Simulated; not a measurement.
## CoMo: equation of state with r2SCAN

The system is CoMo.

```
Mo Co
1.0
     2.69493    0.00000    0.00000
    -1.34746    2.33388    0.00000
     0.00000    0.00000    4.18362
Mo Co
1 1
Direct
  0.33333 0.66667 0.00000
  0.66667 0.33333 0.50000
```

The cell comes from a database or a generator and needn't be the stable form of this composition.

| Item | Value |
| --- | --- |
| Program | unnamed code |
| Task | equation of state |
| Functional | r2SCAN |
| Potentials or basis | built-in PAW |
| Cutoff | 500 eV |
| Density cutoff | 2000 eV |
| k mesh | 11 × 11 × 7 |
| Occupations | fermi-dirac, width 0.05 eV |
| Spin | collinear spin, ferromagnetic start |
| Starting moments | [1.0, 2.0] μB |

```json
{
  "Equilibrium volume": "13.09 Å³/atom (rough: see the caveat)",
  "Bulk modulus at fixed shape and positions": "224 GPa (rough)"
}
```

Energy against volume, from the lowest point:
| volume (Å³/atom) | energy (meV/atom) |
| --- | --- |
| 12.367 | 32.05 |
| 12.630 | 12.09 |
| 12.894 | 1.79 |
| 13.157 | 0.00 |
| 13.420 | 5.37 |
| 13.683 | 16.48 |
| 13.946 | 32.74 |

All runs of the series together: 6.2 min on 2 threads of Intel(R) Xeon(R) Processor @ 2.50GHz (Skylake/Cascade Lake) (shared host).

Caveat: the magnetic or orbital state may not be the lowest; the fit is doubtful: noisy points or a state that changes with volume; the cell was scaled at fixed shape and fractional positions, which overstates the stiffness of a crystal with free parameters, most of all of layers and chains; the PAW data sets were made with another functional, which shifts forces and pressure a little.
